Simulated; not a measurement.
**Ionising terbium step by step, Tb to Tb⁹⁺**

Aim: the successive ionisation energies of terbium, each ion in the ground configuration that NIST lists, set against the tabulated values. Each value is a difference of total energies (Δ-SCF).

Method: non-relativistic Kohn-Sham, LDA (Slater exchange, Perdew-Wang correlation), spin-polarised, spherical densities, point nucleus; open shells are filled with parallel spins first. Code: a radial shooting solver on a logarithmic mesh, Libxc functionals.

### 1 Starting point

```
element             : terbium (Z = 65)
charges             : 0 to 9
first configuration : [Xe] 4f9 6s2
last configuration  : [Kr] 4d10 4f6 5s2 5p2
```

The outer shells:

Tb
```
[Xe] core
4f [↑↓][↑↓][↑ ][↑ ][↑ ][↑ ][↑ ]
6s [↑↓]
```

Tb⁹⁺
```
[Kr] core
4d [↑↓][↑↓][↑↓][↑↓][↑↓]
4f [↑ ][↑ ][↑ ][↑ ][↑ ][↑ ][  ]
5s [↑↓]
5p [↑ ][↑ ][  ]
```

### 2 Tb, [Xe] 4f9 6s2

Settings of this run:

```text
Z 65
configuration [Xe] 4f9 6s2
relativity non-relativistic
functional lda,pw
spin polarised
nucleus point
```

### 3 Tb⁺, [Xe] 4f9 6s1

Settings of this run:

```text
Z 65
configuration [Xe] 4f9 6s1 5d0 6p0
relativity non-relativistic
functional lda,pw
spin polarised
nucleus point
```

### 4 Tb²⁺, [Xe] 4f9

Settings of this run:

```text
Z 65
configuration [Xe] 4f9
relativity non-relativistic
functional lda,pw
spin polarised
nucleus point
```

### 5 Tb³⁺, [Xe] 4f8

Settings of this run:

```text
Z 65
configuration [Xe] 4f8 6s0 5d0
relativity non-relativistic
functional lda,pw
spin polarised
nucleus point
```

### 6 Tb⁴⁺, [Xe] 4f7

Settings of this run:

```text
Z 65
configuration [Xe] 4f7
relativity non-relativistic
functional lda,pw
spin polarised
nucleus point
```

### 7 Tb⁵⁺, [Kr] 4d10 4f7 5s2 5p5

Settings of this run:

```text
Z 65
configuration [Kr] 4d10 4f7 5s2 5p5 6s0 5d0
relativity non-relativistic
functional lda,pw
spin polarised
nucleus point
```

### 8 Tb⁶⁺, [Kr] 4d10 4f8 5s2 5p3

Settings of this run:

```text
Z 65
configuration [Kr] 4d10 4f8 5s2 5p3
relativity non-relativistic
functional lda,pw
spin polarised
nucleus point
```

### 9 Tb⁷⁺, [Kr] 4d10 4f7 5s2 5p3

Settings of this run:

```text
Z 65
configuration [Kr] 4d10 4f7 5s2 5p3
relativity non-relativistic
functional lda,pw
spin polarised
nucleus point
```

### 10 Tb⁸⁺, [Kr] 4d10 4f7 5s2 5p2

Settings of this run:

```text
Z 65
configuration [Kr] 4d10 4f7 5s2 5p2
relativity non-relativistic
functional lda,pw
spin polarised
nucleus point
```

### 11 Tb⁹⁺, [Kr] 4d10 4f6 5s2 5p2

Settings of this run:

```text
Z 65
configuration [Kr] 4d10 4f6 5s2 5p2
relativity non-relativistic
functional lda,pw
spin polarised
nucleus point
```

**Question.** What will these runs give? Wanted: for each run, species; configuration; Δ-SCF; −ε(HOMO); NIST; error.

The runs gave:

| species | configuration | Δ-SCF (eV) | −ε(HOMO) (eV) | NIST (eV) | error (%) |
| --- | --- | --- | --- | --- | --- |
| Tb | [Xe] 4f9 6s2 | 5.688 | 3.522 | 5.864 (exp.) | -3.0 |
| Tb⁺ | [Xe] 4f9 6s1 | 11.185 | 8.737 | 11.51 (semi-emp.) | -2.8 |
| Tb²⁺ | [Xe] 4f9 | 26.884 | 18.225 | 21.82 (semi-emp.) | +23.2 |
| Tb³⁺ | [Xe] 4f8 | 45.895 | 35.990 | 39.33 (semi-emp.) | +16.7 |
| Tb⁴⁺ | [Xe] 4f7 | 72.939 | 62.049 | 66.5 (semi-emp.) | +9.7 |
| Tb⁵⁺ | [Kr] 4d10 4f7 5s2 5p5 | 93.848 | 78.667 | 90 (theory) | +4.3 |
| Tb⁶⁺ | [Kr] 4d10 4f8 5s2 5p3 | 94.873 | 83.353 | 108 (theory) | -12.2 |
| Tb⁷⁺ | [Kr] 4d10 4f7 5s2 5p3 | 122.49 | 114.01 | 125 (theory) | -2.0 |
| Tb⁸⁺ | [Kr] 4d10 4f7 5s2 5p2 | 145.71 | 130.43 | 143 (theory) | +1.9 |

**Reading.** Reference values: NIST Atomic Spectra Database (exp. measured, semi-emp. semi-empirical, theory a theoretical value adopted there). Per unit of the charge left behind, the cost jumps most at Tb²⁺ ([Xe] 4f9): from 11.185 to 26.884 eV. There the highest level belongs to another shell. Against the measured or semi-empirical entries the Δ-SCF values err by +8.7 % on average (signed), at worst +23.2 % (Tb²⁺). Minus the highest eigenvalue gives 62 to 93 % of the Δ-SCF value along the ladder. Relativity is left out here, which matters for elements this heavy. Open shells are spherical and high-spin; term and fine-structure splittings are not resolved.

**Sources of the measured values.**

NIST Atomic Spectra Database reports: ionisation energy of Tb 5.8638 ± 0.0006 eV.

Timing: 10 timed runs behind this took 0.14 to 2.8 s of wall time each (median 0.17 s), on one thread (processor not recorded).
